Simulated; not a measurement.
# Th: one cell under several functionals, part 2 of 2

How much do pressure and electronic structure of Th hang on the functional? The cell is held and solved under LDA, PBEsol, r²SCAN. Some runs scale the volume too.

Several functionals; a database cell (COD).

### 7 PBEsol, PAW, volume × 1.04

input.yaml

```yaml
crystal:
  lattice:
    - [-2.0820425748, 2.0820425748, 2.0820425748]
    - [2.0820425748, -2.0820425748, 2.0820425748]
    - [2.0820425748, 2.0820425748, -2.0820425748]
  atoms:
    - { symbol: Th, position: [0.0, 0.0, 0.0] }
kpoints:
  mp_grid: { grid: [14, 14, 14] }
scf:
  occupations: { method: fermi_dirac, width: 0.03 }
hamiltonian:
  xc: pbesol
  pseudopotentials: { kind: paw }
output:
  forces: true
  stress: true
  eigenvalues: true
  efg: { contact_densities: true }
  write_density: true
  write_potential: true
  elf: true
  volumetric_format: npy
```

On the command line:

```sh
> dft run input.yaml --threads 1 --pin off --max-ram 2048MiB --backend cpu --events-out ev --progress --plain --runs-dir out
```

Log, cut to the lines that bear on the results:

```text
Th: output.efg is read without spin–orbit coupling, which moves field gradients at and beside such atoms by some per cent and up to a factor of two; PAW files take it under magnetization.noncollinear and magnetization.spin_orbit
[...]
Pseudopotentials: kind: paw
Pseudopotential: Th, paw, valence charge 12, recommended cutoff 420 eV (normal)
Functional definition: PBEsol
[...]
Crystal: 1 atoms, lattice volume = 36.102 Å³
Basis set: ecut = 420 eV, 683 PW (Γ), exchange–correlation on 50×50×50 points (8 copies of the dense FFT grid, shifted against one another)
Bands: 10, of which v1, the nominal top of the filled ones, is band 6 counted from 1 (5 counted from 0)
Symmetry: 48 space group operations
Space group: Im-3m (ITA 229), of the structure as read, at distance tolerance 3.3e-5 Å
k-points: 104 of 2744
[...]
SCF converged after 6 iterations
Free energy (F): -13055.825725 eV
[...]
E sigma→0 (E₀):  -13055.822617 eV
Entropy (-TS):   -0.006217 eV (-6.217 meV/atom)
Fermi energy:    13.572235 eV
[...]
--- Forces (eV/Å), atoms counted from 1 ---
  atom   1  Th     0.00000000    -0.00000000     0.00000000
[...]
--- Stress (GPa, compression-positive) ---
       -7.657733      -0.000000       0.000000
       -0.000000      -7.657733       0.000000
        0.000000       0.000000      -7.657733
  P = ⅓ Tr σ = -7.6577 GPa (-76.577 kbar)
--- PAW observables at the nuclei: V_zz in 10²¹ V/m², potentials from the cell's mean, atoms counted from 1 ---
  atom   1  Th V_zz =    +0.000000   η = 0.0000   by run symmetry: forbidden
            electrostatic potential = -20419.435454 V   contact ρ = 31035618.387558 e/Å³
--- Band table (eV; the first three rows and the last of 104) ---
  k-point 0: bands = ["-26.1538", "-3.1167", "-3.1167", "-3.1167", "8.9520", "14.6708", "14.6708", "14.6708", "14.8257", "14.8257"]
[...]
```

It took 2.4 s on 1 thread of AMD EPYC 9R45 (Zen 5), shared host; peak memory 0.45 GiB.

Read from it: pressure -7.66 GPa; no gap.

### 8 r²SCAN, LAPW

input.yaml

```yaml
crystal:
  lattice:
    - [-2.055, 2.055, 2.055]
    - [2.055, -2.055, 2.055]
    - [2.055, 2.055, -2.055]
  atoms:
    - { symbol: Th, position: [0.0, 0.0, 0.0] }
kpoints:
  mp_grid: { grid: [14, 14, 14] }
  band_path:
    path:
      - [0.0, 0.0, 0.0]
      - [0.5, -0.5, 0.5]
      - [0.0, 0.0, 0.5]
      - [0.0, 0.0, 0.0]
      - [0.25, 0.25, 0.25]
      - [0.5, -0.5, 0.5]
      - [0.25, 0.25, 0.25]
      - [0.0, 0.0, 0.5]
    npoints: 5
scf:
  occupations: { method: fermi_dirac, width: 0.03 }
hamiltonian:
  xc: r2scan
  pseudopotentials: { kind: all_electron, lapw: { basis_error: 0.001 } }
output:
  forces: true
  stress: true
  eigenvalues: true
```

On the command line:

```sh
> dft run input.yaml --threads 1 --pin off --max-ram 2048MiB --backend cpu --events-out ev --progress --plain --runs-dir out
```

Log, cut to the lines that bear on the results:

```text
LAPW: plane waves up to 5.881 Å⁻¹, error target 1.0e-3 eV per atom; small_component_spin mean_spin; Th in spheres of 1.780 Å, 28 of its electrons in bands, Dirac shells []
[...]
Pseudopotentials: kind: all_electron
Pseudopotential: Th, LAPW, valence charge 28, Koelling and Harmon's equation, gaussian nucleus
Functional definition: r2SCAN
[...]
Crystal: 1 atoms, lattice volume = 34.713 Å³
Basis set: ecut = 131.75526208072543 eV, 135 PW (Γ), exchange–correlation at level 3
Bands: 18, of which v1, the nominal top of the filled ones, is band 14 counted from 1 (13 counted from 0)
Symmetry: 48 space group operations
Space group: Im-3m (ITA 229), of the structure as read, at distance tolerance 3.3e-5 Å
k-points: 104 of 2744
[...]
SCF iter   1: F=—  HF=-719389.937726 eV  |F-HF|=—  |Δ(HF+E_count)|=         —  Δρ=6.14e-3  dr2=1.46e-2  dr2_τ=2.49e0  ethr=5.19e-5  ⟨swp⟩=3.5  Hψ=13126  notcnv=0
[...]
SCF iter   8: F=-719389.981214 eV  HF=-719389.981214 eV  |F-HF|=3.20e-8  |Δ(HF+E_count)|=   2.83e-7  Δρ=9.04e-6  dr2=2.60e-8  dr2_τ=7.96e-9  ethr=1.84e-9  ⟨swp⟩=2.8  Hψ=6163  notcnv=0
[...]
NSCF: frozen V_eff on 36 k-points
SCF converged after 8 iterations
Free energy (F): -719389.981214 eV
[...]
E sigma→0 (E₀):  -719389.978244 eV
Entropy (-TS):   -0.005941 eV (-5.941 meV/atom)
Fermi energy:    19.422038 eV
[...]
--- Forces (eV/Å), atoms counted from 1 ---
  atom   1  Th    -0.00000000     0.00000000     0.00000000
[...]
--- Stress (GPa, compression-positive) ---
       -3.213946      -0.000000       0.000000
       -0.000000      -3.213946      -0.000000
        0.000000      -0.000000      -3.213946
  P = ⅓ Tr σ = -3.2139 GPa (-32.139 kbar)
--- Band table (eV; the first three rows and the last of 104) ---
  k-point 0: bands = ["-167.9420", "-167.9420", "-167.9420", "-66.5013", "-66.5013", "-66.5013", "-66.5003", "-66.5003", "-21.3222", "2.1620", "2.1620", "2.1620", "14.5383", "20.7124", "20.7124", "20.7124", "20.8595", "20.8595"]
[...]
```

Run time: 4.6 s. Hardware: 1 thread of AMD EPYC 9R45 (Zen 5), shared host; peak memory 0.38 GiB.

This run gives: pressure -3.21 GPa; no gap.

### 9 r²SCAN, PAW

input.yaml, as its differences from that of step 8:

```diff
@@ -24,3 +24,3 @@
   xc: r2scan
-  pseudopotentials: { kind: all_electron, lapw: { basis_error: 0.001 } }
+  pseudopotentials: { kind: paw }
 output:
@@ -29 +29,6 @@
   eigenvalues: true
+  efg: { contact_densities: true }
+  write_density: true
+  write_potential: true
+  elf: true
+  volumetric_format: npy
```

On the command line:

```sh
> dft run input.yaml --threads 1 --pin off --max-ram 2048MiB --backend cpu --events-out ev --progress --plain --runs-dir out
```

Log, cut to the lines that bear on the results:

```text
Th: output.efg is read without spin–orbit coupling, which moves field gradients at and beside such atoms by some per cent and up to a factor of two; PAW files take it under magnetization.noncollinear and magnetization.spin_orbit
[...]
Pseudopotentials: kind: paw
Pseudopotential: Th, paw, valence charge 12, recommended cutoff 500 eV (meta_gga)
Functional definition: r2SCAN
[...]
Crystal: 1 atoms, lattice volume = 34.713 Å³
Basis set: ecut = 500 eV, 935 PW (Γ), exchange–correlation on 108×108×108 points (64 copies of the dense FFT grid, shifted against one another)
Bands: 10, of which v1, the nominal top of the filled ones, is band 6 counted from 1 (5 counted from 0)
Symmetry: 48 space group operations
Space group: Im-3m (ITA 229), of the structure as read, at distance tolerance 3.3e-5 Å
k-points: 104 of 2744
[...]
NSCF: frozen V_eff on 36 k-points
SCF converged after 7 iterations
Free energy (F): -13244.368434 eV
[...]
E sigma→0 (E₀):  -13244.365453 eV
Entropy (-TS):   -0.005962 eV (-5.962 meV/atom)
Fermi energy:    14.431384 eV
[...]
--- Forces (eV/Å), atoms counted from 1 ---
  atom   1  Th     0.00000000     0.00000000     0.00000000
[...]
--- Stress (GPa, compression-positive) ---
       -3.270228      -0.000000      -0.000000
        0.000000      -3.270228      -0.000000
       -0.000000      -0.000000      -3.270228
  P = ⅓ Tr σ = -3.2702 GPa (-32.702 kbar)
--- PAW observables at the nuclei: V_zz in 10²¹ V/m², potentials from the cell's mean, atoms counted from 1 ---
  atom   1  Th V_zz =    -0.000000   η = 0.0000   by run symmetry: forbidden
            electrostatic potential = -20419.653897 V   contact ρ = 31062224.542300 e/Å³
--- Band table (eV; the first three rows and the last of 104) ---
  k-point 0: bands = ["-26.3248", "-2.8377", "-2.8377", "-2.8377", "9.5509", "15.7115", "15.7115", "15.7115", "15.8722", "15.8722"]
[...]
```

It took 4.1 s on 1 thread of AMD EPYC 9R45 (Zen 5), shared host; peak memory 0.52 GiB.

Read from it: pressure -3.27 GPa; no gap.

### 10 r²SCAN, LAPW, volume × 1.04

input.yaml

```yaml
crystal:
  lattice:
    - [-2.0820425748, 2.0820425748, 2.0820425748]
    - [2.0820425748, -2.0820425748, 2.0820425748]
    - [2.0820425748, 2.0820425748, -2.0820425748]
  atoms:
    - { symbol: Th, position: [0.0, 0.0, 0.0] }
kpoints:
  mp_grid: { grid: [14, 14, 14] }
scf:
  occupations: { method: fermi_dirac, width: 0.03 }
hamiltonian:
  xc: r2scan
  pseudopotentials: { kind: all_electron, lapw: { basis_error: 0.001 } }
output:
  forces: true
  stress: true
  eigenvalues: true
```

On the command line:

```sh
> dft run input.yaml --threads 1 --pin off --max-ram 2048MiB --backend cpu --events-out ev --progress --plain --runs-dir out
```

Log, cut to the lines that bear on the results:

```text
LAPW: plane waves up to 5.801 Å⁻¹, error target 1.0e-3 eV per atom; small_component_spin mean_spin; Th in spheres of 1.803 Å, 28 of its electrons in bands, Dirac shells []
[...]
Pseudopotentials: kind: all_electron
Pseudopotential: Th, LAPW, valence charge 28, Koelling and Harmon's equation, gaussian nucleus
Functional definition: r2SCAN
[...]
Crystal: 1 atoms, lattice volume = 36.102 Å³
Basis set: ecut = 128.19991477526793 eV, 135 PW (Γ), exchange–correlation at level 3
Bands: 18, of which v1, the nominal top of the filled ones, is band 14 counted from 1 (13 counted from 0)
Symmetry: 48 space group operations
Space group: Im-3m (ITA 229), of the structure as read, at distance tolerance 3.3e-5 Å
k-points: 104 of 2744
[...]
SCF iter   1: F=—  HF=-719389.902609 eV  |F-HF|=—  |Δ(HF+E_count)|=         —  Δρ=6.33e-3  dr2=1.67e-2  dr2_τ=2.41e0  ethr=5.94e-5  ⟨swp⟩=3.4  Hψ=13078  notcnv=0
[...]
SCF iter   8: F=-719389.945789 eV  HF=-719389.945789 eV  |F-HF|=3.78e-8  |Δ(HF+E_count)|=   2.97e-7  Δρ=9.16e-6  dr2=2.80e-8  dr2_τ=1.43e-8  ethr=1.95e-9  ⟨swp⟩=2.7  Hψ=6140  notcnv=0
[...]
SCF converged after 8 iterations
Free energy (F): -719389.945789 eV
[...]
E sigma→0 (E₀):  -719389.943303 eV
Entropy (-TS):   -0.004972 eV (-4.972 meV/atom)
Fermi energy:    18.607490 eV
[...]
--- Forces (eV/Å), atoms counted from 1 ---
  atom   1  Th    -0.00000000     0.00000000    -0.00000000
[...]
--- Stress (GPa, compression-positive) ---
       -4.934322      -0.000000       0.000000
       -0.000000      -4.934322       0.000000
        0.000000       0.000000      -4.934322
  P = ⅓ Tr σ = -4.9343 GPa (-49.343 kbar)
--- Band table (eV; the first three rows and the last of 104) ---
  k-point 0: bands = ["-168.8971", "-168.8971", "-168.8971", "-67.4519", "-67.4519", "-67.4519", "-67.4516", "-67.4516", "-22.2149", "1.1846", "1.1846", "1.1846", "13.7459", "19.9016", "19.9016", "19.9016", "20.0111", "20.0111"]
[...]
```

It took 4 s on 1 thread of AMD EPYC 9R45 (Zen 5), shared host; peak memory 0.36 GiB.

Result: pressure -4.93 GPa; no gap.

### 11 r²SCAN, PAW, volume × 1.04

input.yaml, as its differences from that of step 10:

```diff
@@ -13,3 +13,3 @@
   xc: r2scan
-  pseudopotentials: { kind: all_electron, lapw: { basis_error: 0.001 } }
+  pseudopotentials: { kind: paw }
 output:
@@ -18 +18,2 @@
   eigenvalues: true
+  efg: { contact_densities: true }
```

On the command line:

```sh
> dft run input.yaml --threads 1 --pin off --max-ram 2048MiB --backend cpu --events-out ev --progress --plain --runs-dir out
```

Log, cut to the lines that bear on the results:

```text
Th: output.efg is read without spin–orbit coupling, which moves field gradients at and beside such atoms by some per cent and up to a factor of two; PAW files take it under magnetization.noncollinear and magnetization.spin_orbit
[...]
Pseudopotentials: kind: paw
Pseudopotential: Th, paw, valence charge 12, recommended cutoff 500 eV (meta_gga)
Functional definition: r2SCAN
[...]
Crystal: 1 atoms, lattice volume = 36.102 Å³
Basis set: ecut = 500 eV, 935 PW (Γ), exchange–correlation on 108×108×108 points (64 copies of the dense FFT grid, shifted against one another)
Bands: 10, of which v1, the nominal top of the filled ones, is band 6 counted from 1 (5 counted from 0)
Symmetry: 48 space group operations
Space group: Im-3m (ITA 229), of the structure as read, at distance tolerance 3.3e-5 Å
k-points: 104 of 2744
[...]
SCF converged after 7 iterations
Free energy (F): -13244.332538 eV
[...]
E sigma→0 (E₀):  -13244.330033 eV
Entropy (-TS):   -0.005010 eV (-5.010 meV/atom)
Fermi energy:    13.808191 eV
[...]
--- Forces (eV/Å), atoms counted from 1 ---
  atom   1  Th    -0.00000000    -0.00000000     0.00000000
[...]
--- Stress (GPa, compression-positive) ---
       -4.981635      -0.000000       0.000000
       -0.000000      -4.981635       0.000000
        0.000000      -0.000000      -4.981635
  P = ⅓ Tr σ = -4.9816 GPa (-49.816 kbar)
--- PAW observables at the nuclei: V_zz in 10²¹ V/m², potentials from the cell's mean, atoms counted from 1 ---
  atom   1  Th V_zz =    +0.000000   η = 0.0000   by run symmetry: forbidden
            electrostatic potential = -20418.680653 V   contact ρ = 31062220.319873 e/Å³
--- Band table (eV; the first three rows and the last of 104) ---
  k-point 0: bands = ["-27.0269", "-3.6238", "-3.6238", "-3.6238", "8.9498", "15.0910", "15.0910", "15.0910", "15.2152", "15.2152"]
[...]
```

It took 3.4 s on 1 thread of AMD EPYC 9R45 (Zen 5), shared host; peak memory 0.55 GiB.

Result: pressure -4.98 GPa; no gap.

### 12 Functionals side by side

```
                        run  pressure (GPa)  SCF cycles, all passes
                  LDA, LAPW           -7.45                       7
                   LDA, PAW           -7.52                       6
               PBEsol, LAPW           -6.13                       7
                PBEsol, PAW           -6.20                       6
PBEsol, LAPW, volume × 1.04           -7.60                       7
 PBEsol, PAW, volume × 1.04           -7.66                       6
               r²SCAN, LAPW           -3.21                       8
                r²SCAN, PAW           -3.27                       7
r²SCAN, LAPW, volume × 1.04           -4.93                       8
 r²SCAN, PAW, volume × 1.04           -4.98                       7
```

### 13 Summary of results

This closing draws on all 2 parts.

| quantity | value |
| --- | --- |
| pressure, LDA (LAPW) | -7.45 GPa |
| pressure, PBEsol (LAPW) | -6.13 GPa |
| pressure, r²SCAN (LAPW) | -3.21 GPa |
| pressure, PBEsol, LAPW, volume × 1.04 | -7.60 GPa |
| pressure, r²SCAN, LAPW, volume × 1.04 | -4.93 GPa |

In words: At the same cell the pressure rises in the order LDA (-7.5 GPa) < PBEsol (-6.1 GPa) < r²SCAN (-3.2 GPa) (LAPW): the lower it is, the smaller the cell that the functional wants. Over the pairs set side by side here (LDA, PBEsol, PBEsol, r²SCAN, r²SCAN), PAW stays within 0.06 GPa of LAPW. Spin-orbit coupling is left out, though the cell holds Th; in elements this heavy it can shift bands and gaps by tenths of an eV.
